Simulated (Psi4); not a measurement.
# CBrF3 (bromofluoroform) at r2SCAN/def2-SVP

What is the vertical singlet–triplet gap of CBrF3 (bromofluoroform) at r2SCAN/def2-SVP? 

Program for the calculation: Psi4 1.11.

3 further runs of the same task are left out: 3 that didn't finish.

**The experiment to reproduce.**

From NIST CCCBDB, for the gas: dipole moment 0.64 D.

The runs below are set against these values where they give the same quantity.

## Step 1: The structure to begin with

CBrF3: 5 atoms, total charge 0, spin state singlet. As SMILES, `FC(F)(F)Br`. The coordinates come from a PBE0-D4/def2-TZVP relaxation.

Bond lengths: F1–C2 1.321 Å, C2–F3 1.321 Å, C2–F4 1.321 Å, C2–Br5 1.931 Å. Angles: F1–C2–F3 108.8°, F1–C2–F4 108.8°, F1–C2–Br5 110.1°, F3–C2–F4 108.8°, F3–C2–Br5 110.1°, F4–C2–Br5 110.1°.

## Step 2: Energy and forces at r2SCAN/def2-SVP

job.in reads:

```
memory 2.2 GB

molecule {
  0 1
  F      0.037000     0.053990     1.362470
  C      0.040800    -0.093400     0.049910
  F     -0.703820    -1.138350    -0.263400
  F      1.279480    -0.318030    -0.349770
  Br    -0.653460     1.495800    -0.799190
  units angstrom
  symmetry c1
}

set basis def2-SVP
set puream true
set e_convergence 1e-09
set d_convergence 1e-08
set scf_type pk
set dft_radial_points 99
set dft_spherical_points 590

energy_value, wavefunction = gradient("r2scan", return_wfn=True)
oeprop(wavefunction, "LOWDIN_CHARGES", "MULLIKEN_CHARGES", "MAYER_INDICES")
```

Run with:

```bash
$ psi4 -i job.in -o job.out -n 1
```

job.out, shortened:

```text
[...]
  Running in c1 symmetry.
[...]
  Nuclear repulsion =  368.321308079113521
[...]
  Multiplicity = 1
[...]
  Nalpha       = 34
  Nbeta        = 34
[...]
    Number of basis functions: 88
[...]
   @RKS iter   1: -2910.71163704134733   -1.09040e+00   1.64953e-02 DIIS/ADIIS
[...]
   @RKS iter  10: -2911.06540832299515   -4.41105e-11   5.24989e-09 DIIS
[...]
    Orbital Energies [Eh]
    ---------------------
    Doubly Occupied:
       1A   -482.185448     2A    -62.296678     3A    -56.093688
       4A    -56.089903     5A    -56.089903     6A    -24.558937
       7A    -24.558845     8A    -24.558842     9A    -10.352223
      10A     -8.655958    11A     -6.466854    12A     -6.451932
      13A     -6.451932    14A     -2.563693    15A     -2.559831
      16A     -2.559831    17A     -2.548857    18A     -2.548857
      19A     -1.301124    20A     -1.205369    21A     -1.205367
      22A     -0.798222    23A     -0.668569    24A     -0.589489
      25A     -0.589488    26A     -0.551716    27A     -0.457097
      28A     -0.457095    29A     -0.422624    30A     -0.422623
      31A     -0.395761    32A     -0.373028    33A     -0.294852
      34A     -0.294851
[...]
  @RKS Final Energy: -2911.06540832299515
   => Energetics <=
    Nuclear Repulsion Energy =            368.3213080791135212
    One-Electron Energy =               -4783.5991454943641656
    Two-Electron Energy =                1632.2200169771454057
    DFT Exchange-Correlation Energy =    -128.0075878848903415
    Empirical Dispersion Energy =           0.0000000000000000
    VV10 Nonlocal Energy =                  0.0000000000000000
    Total Energy =                      -2911.0654083229951539
[...]
 Multipole Moments:
 ------------------------------------------------------------------------------------
     Multipole            Electronic (a.u.)      Nuclear  (a.u.)        Total (a.u.)
 ------------------------------------------------------------------------------------
 L = 1.  Multiply by 2.5417464519 to convert [e a0] to [Debye]
 Dipole X            :         -1.9557076            1.9269298           -0.0287778
 Dipole Y            :          4.4767078           -4.4108287            0.0658791
 Dipole Z            :         -2.3918770            2.3566745           -0.0352025
 Magnitude           :                                                    0.0800464
[...]
  -Total Gradient:
     Atom            X                  Y                   Z
    ------   -----------------  -----------------  -----------------
       1        0.000247055016    -0.001070100030    -0.004698427983
       2       -0.000521619442     0.001197727152    -0.000639586368
       3        0.003036213633     0.003423963386     0.001450853121
       4       -0.004461187570     0.000327669355     0.001775492227
       5        0.001593912525    -0.003644655751     0.001947273859
[...]
  Mulliken Charges: (a.u.)
   Center  Symbol    Alpha    Beta     Spin     Total
       1     F     4.57024  4.57024  0.00000 -0.14048
       2     C     2.74535  2.74535  0.00000  0.50930
       3     F     4.57024  4.57024  0.00000 -0.14048
       4     F     4.57024  4.57024  0.00000 -0.14048
       5    BR    17.54393 17.54393  0.00000 -0.08786
   Total alpha = 34.00000, Total beta = 34.00000, Total charge = -0.00000
  Lowdin Charges: (a.u.)
   Center  Symbol    Alpha    Beta     Spin     Total
       1     F     4.51844  4.51844  0.00000 -0.03688
[...]
```

Run time: 19 s. Hardware: 1 thread of Intel Xeon 6975P-C (Granite Rapids), shared host; peak memory 0.98 GiB.

## Step 3: The triplet

calc.inp reads:

```
memory 2200 mb

molecule m {
  0 3
  F      0.06991987     0.10202631     2.57469515
  C      0.07710083    -0.17650042     0.09431623
  F     -1.33002704    -2.15116973    -0.49775386
  F      2.41786678    -0.60098960    -0.66096951
  Br    -1.23486043     2.82665234    -1.51025022
  units au
  symmetry c1
  no_reorient
  no_com
}

set {
  basis def2-SVP
  reference uks
  puream true
  e_convergence 1e-09
  d_convergence 1e-06
  scf_type pk
  dft_radial_points 99
  dft_spherical_points 590
  maxiter 150
  level_shift 0.3
  level_shift_cutoff 1e-09
}

e, wfn = gradient("r2scan", return_wfn=True)
oeprop(wfn, "MULLIKEN_CHARGES", "WIBERG_LOWDIN_INDICES", "QUADRUPOLE", title="R2SCAN")
```

Run with:

```bash
$ psi4 calc.inp calc.out -n 1
```

calc.out, shortened:

```text
[...]
  Running in c1 symmetry.
[...]
  Nuclear repulsion =  368.321308414736336
[...]
  Multiplicity = 3
[...]
  Nalpha       = 35
  Nbeta        = 33
[...]
    Number of basis functions: 88
[...]
   @UKS iter   1: -2910.54218677456856   -9.20947e-01   1.57753e-02 DIIS/ADIIS/SHIFT
[...]
   @UKS iter  25: -2910.84191334292609   -9.54515e-10   1.79099e-07 DIIS/SHIFT
[...]
   @S^2 Observed:                2.005311525E+00
[...]
  @UKS Final Energy: -2910.84191334292609
   => Energetics <=
    Nuclear Repulsion Energy =            368.3213084147363361
    One-Electron Energy =               -4783.2507989501182237
    Two-Electron Energy =                1632.1911788283669011
    DFT Exchange-Correlation Energy =    -128.1036016359109908
    Empirical Dispersion Energy =           0.0000000000000000
    VV10 Nonlocal Energy =                  0.0000000000000000
    Total Energy =                      -2910.8419133429260910
[...]
  -Total Gradient:
     Atom            X                  Y                   Z
    ------   -----------------  -----------------  -----------------
       1        0.000445312307    -0.000662208685    -0.028765924408
       2       -0.041647653952     0.107405074050    -0.055366407064
       3        0.011875485195     0.025556692818     0.002438993619
       4       -0.027012497639     0.005395150915     0.009416610629
       5        0.056236030962    -0.137457935990     0.072104971560
[...]
 Multipole Moments:
 ------------------------------------------------------------------------------------
     Multipole            Electronic (a.u.)      Nuclear  (a.u.)        Total (a.u.)
 ------------------------------------------------------------------------------------
 L = 1.  Multiply by 2.5417464519 to convert [e a0] to [Debye]
 Dipole X            :         32.1579929          -32.3376736           -0.1796807
 Dipole Y            :        -73.5626306           74.0226322            0.4600016
 Dipole Z            :         39.3103642          -39.5491143           -0.2387501
 Magnitude           :                                                    0.5485328
 L = 2.  Multiply by 1.3450342976 to convert [e a0^2] to [Debye ang]
 Quadrupole XX       :       -150.0338425          121.9859414          -28.0479011
 Quadrupole XY       :        109.0867672         -109.5136762           -0.4269091
[...]
```

Wall time 47 s (1 thread of Intel Xeon 6975P-C (Granite Rapids), shared host); peak memory 1 GiB.

## Step 4: Results

At r2SCAN/def2-SVP:

```
                                        quantity           value
                           singlet: total energy  -2911.06541 Eh
                          singlet: dipole moment          0.20 D
                            singlet: HOMO energy        -8.02 eV
                            singlet: LUMO energy        -1.46 eV
                          singlet: HOMO–LUMO gap         6.56 eV
               singlet: largest force on an atom      0.248 eV/Å
                           triplet: total energy  -2910.84191 Eh
                          triplet: dipole moment          1.39 D
     triplet: HOMO energy (highest over α and β)        -2.07 eV
                                   triplet: ⟨S²⟩           2.005
               triplet: largest force on an atom      8.490 eV/Å
vertical energy of the triplet above the singlet        6.082 eV
```

What this shows: At this shape the triplet lies 6.08 eV (587 kJ/mol) above the singlet. Mulliken charges (singlet) run from -0.14 on F1 to +0.51 on C2; they depend strongly on the basis. At r2SCAN/def2-SVP: The measured dipole moment is 0.64 D (NIST CCCBDB); the computed value is 0.44 D (68 %) too low. Mulliken charges (triplet) run from -0.18 on F3 to +0.39 on C2.
